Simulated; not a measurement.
# Hf: which structure is lowest, part 3 of 3

Aim: relax 3 candidate structures of Hf by the same steps and rank them by energy.

DFT r2SCAN, scalar-relativistic, plane waves, PAW. Earlier steps stand in the parts before.

## 9. Relaxing cell and atoms (candidate C)

The input, input.yaml:

```yaml
crystal:
  lattice:
    - [-1.5614040564, 1.5614040564, 2.375448492]
    - [1.5614040564, -1.5614040564, 2.375448492]
    - [1.5614040564, 1.5614040564, -2.375448492]
  atoms:
    - { symbol: Hf, position: [0.0, 0.0, 0.0] }
basis:
  ecutwfc: 500
kpoints:
  mp_grid: { grid: [18, 18, 18] }
hamiltonian:
  xc: r2scan
scf:
  occupations: { method: gaussian, width: 0.1 }
output:
  forces: true
  stress: true
  eigenvalues: true
relax:
  adjacent_minimum: "off"
  f_tol: 0.01
  max_steps: 80
  cell: { stress_tol: 0.05 }
```

The program printed:

```text
Warning: RAYON_NUM_THREADS=1 ignored (pool sized by the plan → 1); use --threads N
Engine: dft, x86_64-unknown-linux-gnu
Pseudopotentials: kind: paw
Pseudopotential: Hf, paw, valence charge 26, recommended cutoff 500 eV (meta_gga), Hf.paw
Functional definition: r2SCAN
  parameter k0 = 0.174
  parameter k1 = 0.065
  parameter a1 = 4.9479
  exchange = r2scan_x(k0 = k0, k1 = k1, a1 = a1)
  correlation = r2scan_c
Crystal: 1 atoms, lattice volume = 23.165 Å³
Basis set: ecut = 500 eV, 569 PW (Γ), exchange–correlation on 96×96×96 points (64 copies of the dense FFT grid, shifted against one another)
Bands: 17, of which v1, the nominal top of the filled ones, is band 13 counted from 1 (12 counted from 0)
Symmetry: 16 space group operations
Space group: I4/mmm (ITA 139), of the structure as read, at distance tolerance 2.9e-5 Å
k-points: 480 of 5832
Non-local potential: Hf, projectors of the file, l = 0: 3, l = 1: 2, l = 2: 2, l = 3: 3
PAW form: soft (Blöchl's): semilocal exchange-correlation on the pseudo side does not see the compensation charge
PAW frozen core: Hf, regenerated for the run's functional (the file was generated under x = pbe(κ = 0.804, μ = 0.2195149727645171), c = pbe(β = 0.06672455060314922))
PAW one-centre angular grid: Hf, 974 points (default); XC on 160 Gauss nodes
Initial density: superposition of atomic densities (neutral atoms: chi_scale 0, normalization atom), corrected by the library's trained network
Initial wavefunctions: pseudopotential atomic-orbital guess
Functional: x = r2scan, c = r2scan; τ floored in thin density (d = 2e-4 eV/Å³)
SCF iter   1: F=—  HF=-15732.954567 eV  |F-HF|=—  |Δ(HF+E_count)|=         —  Δρ=8.50e-3  dr2=8.45e-3  dr2_τ=1.82e-2  ethr=1.77e-3  ⟨swp⟩=4.2  Hψ=33897  notcnv=0
preconditioner: auto → Kerker (q_TF=auto, 2.781 Å⁻¹)  [metal: Δε(μ)=0.006 eV  Ē_g=19.368 eV  σ=0.100 eV  W_gap=0.03  n_scr=10 (ndim 8)  ℏωp=37.8 eV  f_vac=0.000  D(μ)=1.58/eV (n_scr^D=14)]
SCF iter   2: F=—  HF=-15732.957723 eV  |F-HF|=—  |Δ(HF+E_count)|=   3.16e-3  Δρ=3.65e-3  dr2=2.07e-3  dr2_τ=8.25e-4  ethr=3.25e-5  ⟨swp⟩=2.7  Hψ=22259  notcnv=0  defer=25
SCF iter   3: F=—  HF=-15732.957744 eV  |F-HF|=—  |Δ(HF+E_count)|=   2.13e-5  Δρ=3.02e-3  dr2=1.30e-3  dr2_τ=1.47e-4  ethr=7.95e-6  ⟨swp⟩=2.9  Hψ=17203  notcnv=0  defer=25
SCF iter   4: F=—  HF=-15732.958429 eV  |F-HF|=—  |Δ(HF+E_count)|=   6.85e-4  Δρ=4.18e-4  dr2=3.90e-5  dr2_τ=1.19e-6  ethr=5.01e-6  ⟨swp⟩=2.0  Hψ=14385  notcnv=0  defer=25
SCF iter   5: F=—  HF=-15732.958416 eV  |F-HF|=—  |Δ(HF+E_count)|=   1.38e-5  Δρ=1.47e-4  dr2=4.72e-6  dr2_τ=5.62e-7  ethr=1.50e-7  ⟨swp⟩=2.0  Hψ=14396  notcnv=0  defer=25
SCF iter   6: F=—  HF=-15732.958417 eV  |F-HF|=—  |Δ(HF+E_count)|=   1.79e-6  Δρ=3.57e-5  dr2=1.44e-7  dr2_τ=2.30e-8  ethr=1.82e-8  ⟨swp⟩=2.0  Hψ=13931  notcnv=0  defer=25
SCF iter   7: F=-15732.958417 eV  HF=-15732.958417 eV  |F-HF|=1.31e-10  |Δ(HF+E_count)|=   7.91e-8  Δρ=6.71e-6  dr2=1.07e-8  dr2_τ=5.80e-10  ethr=3.85e-10  ⟨swp⟩=6.1  Hψ=39303  notcnv=0
SCF 1 converged in 7 iterations: F = -15732.958417 eV  dr2 = 1.07e-8
relax step   1: F+E_penalty+E_count = -15732.95841722 eV  Δ(F+E_penalty+E_count) = +0.000e0 eV  max|allowed force component| = 0.000e0 eV/Å  Δτ_max = 0.0000 Å  P = -3.121 GPa  Ω = 23.165 Å³  (7 SCF iters, dr2 threshold 1.00e-7 eV, accepted)
Crystal: 1 atoms, lattice volume = 21.762 Å³
Basis set: ecut = 500 eV, 537 PW (Γ), exchange–correlation on 96×96×96 points (64 copies of the dense FFT grid, shifted against one another)
Initial density: handed on by an earlier stage of this run
Initial wavefunctions: those handed on with the density
iter 1 solved again at ethr=4.85e-6 eV; its pass at ethr=3.10e-3 eV (dr2=1.26e-3 eV) is discarded
SCF iter   1: F=—  HF=-15732.862269 eV  |F-HF|=—  |Δ(HF+E_count)|=         —  Δρ=3.40e-3  dr2=1.32e-3  dr2_τ=8.13e-2  ethr=4.85e-6  ⟨swp⟩=2.1  Hψ=54300  notcnv=0
preconditioner: auto → Kerker (q_TF=auto, 2.810 Å⁻¹)  [metal: Δε(μ)=0.009 eV  Ē_g=19.216 eV  σ=0.100 eV  W_gap=0.05  n_scr=10 (ndim 8)  ℏωp=39.0 eV  f_vac=0.000  D(μ)=1.36/eV (n_scr^D=14)]
SCF iter   2: F=—  HF=-15732.970748 eV  |F-HF|=—  |Δ(HF+E_count)|=   1.08e-1  Δρ=1.89e-3  dr2=5.55e-4  dr2_τ=1.78e-4  ethr=4.85e-6  ⟨swp⟩=2.9  Hψ=16981  notcnv=0
SCF iter   3: F=—  HF=-15732.971137 eV  |F-HF|=—  |Δ(HF+E_count)|=   3.90e-4  Δρ=1.18e-3  dr2=2.69e-4  dr2_τ=1.24e-5  ethr=2.13e-6  ⟨swp⟩=2.8  Hψ=13851  notcnv=0
SCF iter   4: F=—  HF=-15732.971271 eV  |F-HF|=—  |Δ(HF+E_count)|=   1.34e-4  Δρ=4.06e-4  dr2=3.26e-5  dr2_τ=6.06e-6  ethr=1.03e-6  ⟨swp⟩=2.0  Hψ=13248  notcnv=0
SCF iter   5: F=—  HF=-15732.971243 eV  |F-HF|=—  |Δ(HF+E_count)|=   2.79e-5  Δρ=1.65e-4  dr2=5.29e-6  dr2_τ=3.92e-7  ethr=1.25e-7  ⟨swp⟩=2.0  Hψ=14416  notcnv=0
SCF iter   6: F=—  HF=-15732.971245 eV  |F-HF|=—  |Δ(HF+E_count)|=   2.35e-6  Δρ=7.79e-5  dr2=1.24e-6  dr2_τ=5.14e-8  ethr=2.04e-8  ⟨swp⟩=2.8  Hψ=14403  notcnv=0
SCF iter   7: F=—  HF=-15732.971245 eV  |F-HF|=—  |Δ(HF+E_count)|=   1.69e-8  Δρ=3.03e-5  dr2=2.05e-7  dr2_τ=2.63e-8  ethr=4.76e-9  ⟨swp⟩=2.3  Hψ=13499  notcnv=0
SCF iter   8: F=-15732.971245 eV  HF=-15732.971245 eV  |F-HF|=3.52e-8  |Δ(HF+E_count)|=   1.80e-9  Δρ=1.96e-5  dr2=6.20e-8  dr2_τ=5.68e-9  ethr=3.85e-10  ⟨swp⟩=5.9  Hψ=38352  notcnv=0
SCF 2 converged in 8 iterations: F = -15732.971245 eV  dr2 = 6.20e-8
relax step   2: F+E_penalty+E_count = -15732.97124528 eV  Δ(F+E_penalty+E_count) = -1.283e-2 eV  max|allowed force component| = 0.000e0 eV/Å  Δτ_max = 0.0000 Å  P = +3.287 GPa  Ω = 21.762 Å³  energy of the carried Pulay correction = +1.492e-4 eV  (8 SCF iters, dr2 threshold 1.00e-7 eV, accepted)
Crystal: 1 atoms, lattice volume = 22.341 Å³
Basis set: ecut = 500 eV, 545 PW (Γ), exchange–correlation on 96×96×96 points (64 copies of the dense FFT grid, shifted against one another)
iter 1 solved again at ethr=8.68e-7 eV; its pass at ethr=3.10e-3 eV (dr2=2.26e-4 eV) is discarded
SCF iter   1: F=—  HF=-15732.962871 eV  |F-HF|=—  |Δ(HF+E_count)|=         —  Δρ=1.42e-3  dr2=2.24e-4  dr2_τ=1.25e-2  ethr=8.68e-7  ⟨swp⟩=2.5  Hψ=54034  notcnv=0
preconditioner: auto → Kerker (q_TF=auto, 2.798 Å⁻¹)  [metal: Δε(μ)=0.004 eV  Ē_g=19.215 eV  σ=0.100 eV  W_gap=0.02  n_scr=10 (ndim 8)  ℏωp=38.5 eV  f_vac=0.000  D(μ)=1.38/eV (n_scr^D=14)]
SCF iter   2: F=—  HF=-15732.979309 eV  |F-HF|=—  |Δ(HF+E_count)|=   1.64e-2  Δρ=6.50e-4  dr2=7.72e-5  dr2_τ=2.10e-5  ethr=8.61e-7  ⟨swp⟩=2.8  Hψ=15470  notcnv=0
SCF iter   3: F=—  HF=-15732.979335 eV  |F-HF|=—  |Δ(HF+E_count)|=   2.53e-5  Δρ=4.27e-4  dr2=3.77e-5  dr2_τ=1.29e-6  ethr=2.97e-7  ⟨swp⟩=1.0  Hψ=8161  notcnv=0
SCF iter   4: F=—  HF=-15732.979348 eV  |F-HF|=—  |Δ(HF+E_count)|=   1.31e-5  Δρ=9.61e-5  dr2=1.64e-6  dr2_τ=5.02e-8  ethr=1.45e-7  ⟨swp⟩=2.0  Hψ=14413  notcnv=0
SCF iter   5: F=—  HF=-15732.979347 eV  |F-HF|=—  |Δ(HF+E_count)|=   7.21e-7  Δρ=6.79e-5  dr2=1.11e-6  dr2_τ=7.10e-8  ethr=6.30e-9  ⟨swp⟩=2.0  Hψ=14361  notcnv=0
SCF iter   6: F=—  HF=-15732.979348 eV  |F-HF|=—  |Δ(HF+E_count)|=   4.22e-7  Δρ=2.87e-5  dr2=1.85e-7  dr2_τ=6.54e-9  ethr=4.27e-9  ⟨swp⟩=2.0  Hψ=13810  notcnv=0
SCF iter   7: F=-15732.979348 eV  HF=-15732.979348 eV  |F-HF|=2.85e-9  |Δ(HF+E_count)|=   3.08e-8  Δρ=1.28e-5  dr2=3.32e-8  dr2_τ=2.52e-9  ethr=3.85e-10  ⟨swp⟩=6.0  Hψ=42083  notcnv=0
SCF 3 converged in 7 iterations: F = -15732.979348 eV  dr2 = 3.32e-8
relax step   3: F+E_penalty+E_count = -15732.97934759 eV  Δ(F+E_penalty+E_count) = -8.102e-3 eV  max|allowed force component| = 0.000e0 eV/Å  Δτ_max = 0.0000 Å  P = +0.482 GPa  Ω = 22.341 Å³  energy of the carried Pulay correction = +8.456e-5 eV  (7 SCF iters, dr2 threshold 1.00e-7 eV, accepted)
Crystal: 1 atoms, lattice volume = 22.443 Å³
iter 1 solved again at ethr=2.17e-7 eV; its pass at ethr=3.10e-3 eV (dr2=5.63e-5 eV) is discarded
SCF iter   1: F=—  HF=-15732.976054 eV  |F-HF|=—  |Δ(HF+E_count)|=         —  Δρ=7.96e-4  dr2=5.35e-5  dr2_τ=3.44e-3  ethr=2.17e-7  ⟨swp⟩=3.2  Hψ=56393  notcnv=0
preconditioner: auto → none  [metal: Δε(μ)=0.004 eV  Ē_g=19.193 eV  σ=0.100 eV  W_gap=0.02  n_scr=8 (ndim 8)  ℏωp=38.4 eV  f_vac=0.000  D(μ)=1.33/eV (n_scr^D=14)]
SCF iter   2: F=—  HF=-15732.980525 eV  |F-HF|=—  |Δ(HF+E_count)|=   4.47e-3  Δρ=6.94e-4  dr2=1.09e-4  dr2_τ=7.44e-6  ethr=2.06e-7  ⟨swp⟩=2.9  Hψ=16248  notcnv=0
SCF iter   3: F=—  HF=-15732.980536 eV  |F-HF|=—  |Δ(HF+E_count)|=   1.17e-5  Δρ=5.07e-4  dr2=5.66e-5  dr2_τ=2.05e-6  ethr=2.06e-7  ⟨swp⟩=1.0  Hψ=8160  notcnv=0
SCF iter   4: F=—  HF=-15732.980540 eV  |F-HF|=—  |Δ(HF+E_count)|=   3.81e-6  Δρ=4.02e-4  dr2=2.68e-5  dr2_τ=1.95e-6  ethr=2.06e-7  ⟨swp⟩=1.0  Hψ=8160  notcnv=0
SCF iter   5: F=—  HF=-15732.980556 eV  |F-HF|=—  |Δ(HF+E_count)|=   1.63e-5  Δρ=6.89e-5  dr2=4.92e-7  dr2_τ=2.92e-8  ethr=1.03e-7  ⟨swp⟩=2.2  Hψ=13450  notcnv=0
SCF iter   6: F=—  HF=-15732.980556 eV  |F-HF|=—  |Δ(HF+E_count)|=   9.63e-8  Δρ=9.31e-5  dr2=1.82e-6  dr2_τ=6.75e-8  ethr=1.89e-9  ⟨swp⟩=2.2  Hψ=14596  notcnv=0
SCF iter   7: F=—  HF=-15732.980556 eV  |F-HF|=—  |Δ(HF+E_count)|=   1.14e-7  Δρ=3.21e-5  dr2=2.19e-7  dr2_τ=6.91e-9  ethr=1.89e-9  ⟨swp⟩=2.0  Hψ=14384  notcnv=0
SCF iter   8: F=—  HF=-15732.980556 eV  |F-HF|=—  |Δ(HF+E_count)|=   6.21e-9  Δρ=2.29e-5  dr2=1.11e-7  dr2_τ=3.79e-9  ethr=3.85e-10  ⟨swp⟩=5.0  Hψ=30446  notcnv=0
SCF iter   9: F=-15732.980556 eV  HF=-15732.980556 eV  |F-HF|=1.19e-9  |Δ(HF+E_count)|=   6.51e-9  Δρ=1.35e-5  dr2=3.85e-8  dr2_τ=1.33e-9  ethr=3.85e-10  ⟨swp⟩=4.0  Hψ=28846  notcnv=0
SCF 4 converged in 9 iterations: F = -15732.980556 eV  dr2 = 3.85e-8
relax step   4: F+E_penalty+E_count = -15732.98055643 eV  Δ(F+E_penalty+E_count) = -1.209e-3 eV  max|allowed force component| = 0.000e0 eV/Å  Δτ_max = 0.0000 Å  P = +0.021 GPa  Ω = 22.443 Å³  energy of the carried Pulay correction = +7.226e-5 eV  (9 SCF iters, dr2 threshold 1.00e-7 eV, accepted)
Crystal: 1 atoms, lattice volume = 22.448 Å³
iter 1 solved again at ethr=2.63e-9 eV; its pass at ethr=3.10e-3 eV (dr2=6.83e-7 eV) is discarded
SCF iter   1: F=—  HF=-15732.980520 eV  |F-HF|=—  |Δ(HF+E_count)|=         —  Δρ=8.93e-5  dr2=7.49e-7  dr2_τ=3.64e-5  ethr=2.63e-9  ⟨swp⟩=3.1  Hψ=52518  notcnv=0
preconditioner: auto → none  [metal: Δε(μ)=0.014 eV  Ē_g=19.190 eV  σ=0.100 eV  W_gap=0.08  n_scr=8 (ndim 8)  ℏωp=38.4 eV  f_vac=0.000  D(μ)=1.33/eV (n_scr^D=14)]
SCF iter   2: F=—  HF=-15732.980566 eV  |F-HF|=—  |Δ(HF+E_count)|=   4.56e-5  Δρ=6.68e-5  dr2=9.99e-7  dr2_τ=8.37e-8  ethr=2.63e-9  ⟨swp⟩=2.8  Hψ=16020  notcnv=0
SCF iter   3: F=—  HF=-15732.980566 eV  |F-HF|=—  |Δ(HF+E_count)|=   1.04e-7  Δρ=4.99e-5  dr2=5.37e-7  dr2_τ=2.30e-8  ethr=2.63e-9  ⟨swp⟩=1.0  Hψ=8160  notcnv=0
SCF iter   4: F=—  HF=-15732.980566 eV  |F-HF|=—  |Δ(HF+E_count)|=   2.20e-7  Δρ=1.58e-5  dr2=5.64e-8  dr2_τ=1.06e-9  ethr=2.07e-9  ⟨swp⟩=2.0  Hψ=14334  notcnv=0
SCF iter   5: F=—  HF=-15732.980566 eV  |F-HF|=—  |Δ(HF+E_count)|=   7.48e-9  Δρ=1.02e-5  dr2=2.44e-8  dr2_τ=5.14e-10  ethr=2.17e-10  ⟨swp⟩=2.6  Hψ=13797  notcnv=0
SCF iter   6: F=-15732.980566 eV  HF=-15732.980566 eV  |F-HF|=2.04e-10  |Δ(HF+E_count)|=  9.24e-10  Δρ=5.87e-6  dr2=7.90e-9  dr2_τ=2.22e-10  ethr=3.59e-11  ⟨swp⟩=4.1  Hψ=36098  notcnv=0
SCF 5 converged in 6 iterations: F = -15732.980566 eV  dr2 = 7.90e-9
relax step   5: F+E_penalty+E_count = -15732.98056608 eV  Δ(F+E_penalty+E_count) = -9.652e-6 eV  max|allowed force component| = 0.000e0 eV/Å  Δτ_max = 0.0000 Å  P = -0.000 GPa  Ω = 22.448 Å³  energy of the carried Pulay correction = +7.163e-5 eV  (6 SCF iters, dr2 threshold 9.34e-9 eV, accepted)
Initial wavefunctions: pseudopotential atomic-orbital guess (no wavefunctions were taken with the density)
iter 1 solved again at ethr=4.23e-9 eV; its pass at ethr=3.10e-3 eV (dr2=1.10e-6 eV) is discarded
SCF iter   1: F=—  HF=-15732.980520 eV  |F-HF|=—  |Δ(HF+E_count)|=         —  Δρ=2.59e-5  dr2=2.01e-8  dr2_τ=1.94e-7  ethr=4.23e-9  ⟨swp⟩=3.1  Hψ=59193  notcnv=0
preconditioner: auto → none  [metal: Δε(μ)=0.017 eV  Ē_g=19.190 eV  σ=0.100 eV  W_gap=0.10  n_scr=8 (ndim 8)  ℏωp=38.4 eV  f_vac=0.000  D(μ)=1.33/eV (n_scr^D=14)]
SCF iter   2: F=—  HF=-15732.980520 eV  |F-HF|=—  |Δ(HF+E_count)|=   2.19e-7  Δρ=1.28e-5  dr2=4.23e-9  dr2_τ=5.84e-9  ethr=7.71e-11  ⟨swp⟩=2.0  Hψ=14441  notcnv=0
SCF iter   3: F=—  HF=-15732.980520 eV  |F-HF|=—  |Δ(HF+E_count)|=   3.33e-8  Δρ=1.19e-6  dr2=5.65e-11  dr2_τ=1.38e-10  ethr=1.63e-11  ⟨swp⟩=2.0  Hψ=14445  notcnv=0
SCF iter   4: F=—  HF=-15732.980520 eV  |F-HF|=—  |Δ(HF+E_count)|=  6.95e-10  Δρ=5.00e-7  dr2=2.38e-11  dr2_τ=1.10e-11  ethr=1.00e-12  ⟨swp⟩=6.0  Hψ=40127  notcnv=0
SCF iter   5: F=-15732.980520 eV  HF=-15732.980520 eV  |F-HF|=5.46e-12  |Δ(HF+E_count)|=  4.73e-11  Δρ=1.52e-7  dr2=1.09e-12  dr2_τ=1.08e-12  ethr=1.00e-12  ⟨swp⟩=4.0  Hψ=40103  notcnv=0
SCF 6 converged in 5 iterations: F = -15732.980520 eV  dr2 = 1.09e-12
relax step   6: F+E_penalty+E_count = -15732.98051992 eV  Δ(F+E_penalty+E_count) = +4.615e-5 eV  max|allowed force component| = 0.000e0 eV/Å  Δτ_max = 0.0000 Å  P = -0.002 GPa  Ω = 22.448 Å³  stress off target by 4.35e-3 GPa  SCF on the basis re-selected at this cell (its energy is not comparable with the rows above)  (5 SCF iters)
basis re-selected at this cell: Δ(F+E_penalty+E_count) = +4.615e-5 eV, ΔP = -0.002 GPa vs the last step (what re-selecting the basis moved, of the pressure what is left beyond the Pulay correction that the steps carried, after the strain that the cell walked since its last selection, with what the two solves' SCF thresholds leave and, on support functions, any second-order correction that the steps lacked; it is no measure of the basis error at this ecutwfc). This SCF's stress stands 4.35e-3 GPa from its target on what of the cell is left free (relax.cell.stress_tol is 5.00e-2 GPa) and its largest allowed force component is 0.00e0 eV/Å (relax.f_tol is 1.00e-2 eV/Å): within both
SCF converged after 5 iterations
Free energy (F): -15732.980520 eV
Harris-Foulkes:  -15732.980520 eV  (|F-HF|=5.46e-12)
Internal energy: -15732.973846 eV  (E = F + TS)
E sigma→0 (E₀):  -15732.977183 eV
Entropy (-TS):   -0.006674 eV (-6.674 meV/atom)
Fermi energy:    19.538129 eV
--- Per-component energies (eV) ---
  E_band       = 18.371956
  E_kinetic    = 424.342060
  E_local      = -5081.151430  (includes V_loc(G=0)·N_el)
  E_nonlocal   = -1248.781486
  E_hartree    = 2390.975513
  E_xc         = -283.239251
  E_vxc        = -293.174469  (∫ρ·V_xc dr)
  E_paw        = -6952.152624  (= ΣΔE_a)
  E_vpaw       = 1420.690133  (= ΣTr[D̂ρ^β])
  E_aug_tail   = -0.000001  (compensation charges beyond the density's cutoff)
  E_vtau       = 14.496150  (kinetic-family band-sum trace: ∫τ·v_τ [+ j·A + Jᵃ·Aᵃ] dr)
  E_ewald      = -4983.288149
  E_core_change = 0.321522  (= ΣΔE_core)
  E_smearing   = -0.006674  (= −TS)
  E_closure    = 0.000000  (closes the sum)
  Σ components = -15732.980520   (vs F -15732.980520, Δ=0.00e0)
--- Forces (eV/Å), atoms counted from 1 ---
  atom   1  Hf     0.00000000     0.00000000     0.00000000
  max |Σ_I F_I| component: 1.97e-31 eV/Å
--- Stress (GPa, compression-positive) ---
       -0.000747      -0.000000      -0.000000
       -0.000000      -0.000747      -0.000000
       -0.000000      -0.000000      -0.004354
  P = ⅓ Tr σ = -0.0019 GPa (-0.019 kbar)
--- Band table (eV; the first three rows and the last of 480) ---
  k-point 0: bands = ["-43.9337", "-11.5374", "-11.5373", "-11.5373", "7.6348", "7.6631", "7.6632", "7.6632", "7.7379", "7.7379", "7.7379", "12.0009", "21.1145", "21.1151", "21.1151", "24.1066", "24.1075"]
  k-point 1: bands = ["-43.9310", "-11.5639", "-11.5466", "-11.5466", "7.6371", "7.6634", "7.6644", "7.6644", "7.7356", "7.7361", "7.7361", "12.1506", "20.9320", "21.2010", "21.2016", "23.8845", "24.1607"]
  k-point 2: bands = ["-43.9233", "-11.6392", "-11.5730", "-11.5730", "7.6438", "7.6644", "7.6679", "7.6679", "7.7291", "7.7310", "7.7310", "12.5874", "20.4533", "21.4600", "21.4606", "23.2754", "24.3189"]
  k-point 479: bands = ["-43.8450", "-12.3240", "-11.8366", "-11.8366", "7.6652", "7.6836", "7.6836", "7.6897", "7.7025", "7.7025", "7.7202", "16.2167", "17.3591", "22.0055", "26.2644", "26.7610", "26.7610"]
--- Relaxed structure (5 steps of the walk, 5 accepted, 1 SCFs on fresh bases) ---
  F+E_penalty+E_count = -15732.98051992 eV   max|allowed force component| = 0.000e0 eV/Å   (the final SCF, on the basis selected at the relaxed cell)
  cell:  # Å, volume = 22.4479 Å³
    - [-1.5831640528973747, 1.5831640528973747, 2.2390536653426856]
    - [1.5831640528973747, -1.5831640528973747, 2.2390536653426856]
    - [1.5831640528973747, 1.5831640528973747, -2.2390536653426856]
  atoms:
    - { symbol: Hf, position: [0.0, 0.0, 0.0] }
```

Run time: 88 s. Hardware: 1 thread of an x86-64 CPU, shared host; peak memory 0.62 GiB.

Step by step:

| step | E - E(step 1) (eV/cell) | largest force component (eV/Å) | pressure (GPa) | volume (Å³) |
| --- | --- | --- | --- | --- |
| 1 | 0.0000 | 0.0000 | -3.12 | 23.17 |
| 2 | -0.0128 | 0.0000 | 3.29 | 21.76 |
| 3 | -0.0209 | 0.0000 | 0.48 | 22.34 |
| 4 | -0.0221 | 0.0000 | 0.02 | 22.44 |
| 5 | -0.0221 | 0.0000 | 0.00 | 22.45 |
| 6 | -0.0221 | 0.0000 | 0.00 | 22.45 |

Step 1 is the start. Step 6 repeats the geometry before it on a plane-wave basis chosen anew for that cell, so its energy need not be comparable with the rows above.

Lengths and angles in the start's conventional setting:

|  | before | after | change |
| --- | --- | --- | --- |
| a (Å) | 3.123 | 3.166 | +1.4 % |
| b (Å) | 3.123 | 3.166 | +1.4 % |
| c (Å) | 4.751 | 4.478 | -5.7 % |
| volume (Å³/atom) | 23.17 | 22.45 | -3.1 % |
| shortest distance (Å) | 3.123 | 3.166 | +1.4 % |
| space group (0.01 Å) | I4/mmm | Fm-3m | changed |

## 10. Ranking

The summary covers parts 1 to 3. Changes of volume or cell count from the first structure of part 1.

| candidate | start | space group at the end | atoms | volume (Å³/atom) | energy above the lowest (meV/atom) | gap on the mesh (eV) |
| --- | --- | --- | --- | --- | --- | --- |
| C | indium (bct) type (I4/mmm, No. 139) | Fm-3m | 1 | 22.45 | 0.0 | 0.00 |
| A | structure listed in a database for this formula (Fm-3m, No. 225) | Fm-3m | 1 | 22.47 | 1.8 | 0.00 |
| B | structure listed in a database for this formula (Im-3m, No. 229) | Im-3m | 1 | 22.14 | 123.0 | 0.00 |

What this shows: C and A end within 1.8 meV/atom of each other in the same space group, most likely the same structure. Other structures, not tried here, may lie lower. Candidate C ended in another space group than at the start: I4/mmm to Fm-3m. Spin-orbit coupling is left out for Hf.
